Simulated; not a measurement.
# GdN: a trial structure relaxed, part 2 of 4

The task: take a trial cell of GdN to zero force and stress.

DFT PBE, scalar-relativistic, plane waves, PAW.

## 4. Another rough relaxation

The end of the coarse run is made exact in the group found at a tolerance of 0.06 Å and reduced to its primitive cell.

Input file input.yaml:

```yaml
crystal:
  lattice:
    - [3.0317305106, 0.0, 0.0]
    - [0.0, 3.0317305106, 0.0]
    - [0.0, 0.0, 3.0317305106]
  atoms:
    - { symbol: Gd, position: [0.0, 0.0, 0.0], spin: 7.56 }
    - { symbol: "N", position: [0.5, 0.5, 0.5] }
basis:
  ecutwfc: 420
kpoints:
  mp_grid: { grid: [6, 6, 6] }
hamiltonian:
  xc: pbe
scf:
  occupations: { method: gaussian, width: 0.1 }
  lower_state_search: "off"
output:
  forces: true
  stress: true
  eigenvalues: true
  populations: true
magnetization:
  spin_polarized: true
relax:
  adjacent_minimum: "off"
  f_tol: 0.04
  max_steps: 70
  cell: { stress_tol: 0.4 }
```

Command:

```
$ dft run input.yaml --threads 1 --pin off --max-ram 2560MiB --backend cpu --events-out ev --progress --plain --runs-dir out
```

The log of the run:

```text
[... 61 lines left out ...]
SCF 2 converged in 5 iterations: F = -9717.717910 eV  dr2 = 1.48e-10
relax step   2: F+E_penalty+E_count = -9717.71791037 eV  Δ(F+E_penalty+E_count) = -4.804e-8 eV  max|allowed force component| = 1.578e-30 eV/Å  Δτ_max = 0.0000 Å  P = +0.189 GPa  Ω = 27.866 Å³  stress off target by 1.89e-1 GPa  SCF on the basis re-selected at this cell (its energy is not comparable with the rows above)  (5 SCF iters)
basis re-selected at this cell: Δ(F+E_penalty+E_count) = -4.804e-8 eV, ΔP = +0.001 GPa vs the last step (what re-selecting the basis moved, of the pressure what is left beyond the Pulay correction that the steps carried, after the strain that the cell walked since its last selection, with what the two solves' SCF thresholds leave and, on support functions, any second-order correction that the steps lacked; it is no measure of the basis error at this ecutwfc). This SCF's stress stands 1.89e-1 GPa from its target on what of the cell is left free (relax.cell.stress_tol is 4.00e-1 GPa) and its largest allowed force component is 1.58e-30 eV/Å (relax.f_tol is 4.00e-2 eV/Å): within both
SCF converged after 5 iterations
Magnetization: 6.9887 μB (14.9944 up, 8.0056 down)
Absolute magnetization: 7.0878 μB (∫|ρ↑−ρ↓|, with the PAW one-centre terms)
Spin contamination: 0.0584 ħ² per cell (⟨S²⟩ above its minimum at these occupations)
Per-site moments (μB) at R_I (Å): [(6.863664455576791, 1.0830417013382865), (-0.04620738815968705, 1.0830417013382865)]
Free energy (F): -9717.717910 eV
Harris-Foulkes:  -9717.717910 eV  (|F-HF|=1.00e-10)
Internal energy: -9717.714743 eV  (E = F + TS)
E sigma→0 (E₀):  -9717.716326 eV
Entropy (-TS):   -0.003168 eV (-1.584 meV/atom)
Fermi energy:    16.794479 eV
--- Per-component energies (eV) ---
  E_band       = 112.590396
  E_kinetic    = 534.085126
  E_local      = -1740.405793  (includes V_loc(G=0)·N_el)
  E_nonlocal   = 335.989324
  E_hartree    = 719.120453
  E_xc         = -295.146645
  E_vxc        = -331.772813  (∫ρ·V_xc dr)
  E_paw        = -6576.965768  (= ΣΔE_a)
  E_vpaw       = -123.546668  (= ΣTr[D̂ρ^β])
  E_aug_tail   = 0.000090  (compensation charges beyond the density's cutoff)
  E_ewald      = -2694.391530
  E_smearing   = -0.003168  (= −TS)
  E_closure    = -0.000000  (closes the sum)
  Σ components = -9717.717910   (vs F -9717.717910, Δ=0.00e0)
--- Forces (eV/Å), atoms counted from 1 ---
  atom   1  Gd     0.00000000    -0.00000000    -0.00000000
  atom   2  N      0.00000000     0.00000000     0.00000000
  max |Σ_I F_I| component: 5.78e-30 eV/Å
--- Stress (GPa, compression-positive) ---
        0.189385       0.000000       0.000000
        0.000000       0.189385       0.000000
        0.000000       0.000000       0.189385
  P = ⅓ Tr σ = 0.1894 GPa (1.894 kbar)
--- Band table (eV; the first three rows and the last of 40) ---
  k-point 0 ↑: bands = ["-27.7939", "-4.4642", "-4.4642", "-4.4642", "3.2595", "12.9944", "12.9944", "12.9944", "13.0168", "13.0168", "13.0168", "13.2427", "15.8140", "15.8140", "17.1414", "17.1414", "17.1414", "21.2634", "24.1695", "24.1695"]
  k-point 1 ↑: bands = ["-27.7523", "-4.9965", "-4.4176", "-4.4176", "3.7091", "12.8935", "12.9794", "13.0183", "13.0183", "13.0478", "13.0478", "13.2306", "14.8622", "16.0598", "16.7375", "16.7375", "18.1309", "22.5821", "24.1452", "24.1452"]
  k-point 2 ↑: bands = ["-27.6676", "-5.9165", "-4.3226", "-4.3226", "4.5803", "12.5575", "12.9153", "13.0475", "13.0475", "13.1574", "13.1574", "13.2065", "13.2084", "15.9293", "15.9293", "16.5968", "21.1975", "24.2345", "24.2345", "24.6131"]
  k-point 19 ↓: bands = ["-24.2083", "-3.4520", "-3.4520", "-3.4520", "5.1700", "12.2278", "12.2278", "12.2278", "18.1577", "18.1577", "18.1577", "18.4324", "18.4603", "18.4603", "18.4603", "25.3317", "25.3317", "25.3317", "28.8258", "28.8258"]
--- Relaxed structure (1 steps of the walk, 1 accepted, 1 SCFs on fresh bases) ---
  F+E_penalty+E_count = -9717.71791037 eV   max|allowed force component| = 1.578e-30 eV/Å   (the final SCF, on the basis selected at the relaxed cell)
  cell:  # Å, volume = 27.8658 Å³
    - [3.0317305106, 0.0, 0.0]
    - [0.0, 3.0317305106, 0.0]
    - [0.0, 0.0, 3.0317305106]
  atoms:
    - { symbol: Gd, position: [0.0, 0.0, 0.0] }
    - { symbol: N, position: [0.5, 0.5, 0.5] }
--- Löwdin populations: 2 sites ---
  site symbol       q [e]    m [muB]
     0     Gd     17.3170     7.0329
     1      N      5.6383    -0.0426
  spilling = 0.001944 (of n_electrons = 23.000000)
```

Run time: 12 s. Hardware: 1 thread of AMD EPYC (Zen 3), shared host; peak memory 0.33 GiB.

Per atom:

| atom | moment in the atom's sphere (μB) | Löwdin electrons |
| --- | --- | --- |
| Gd1 | 6.86 | 17.32 |
| N2 | -0.05 | 5.64 |

[end of part 2 of 4]
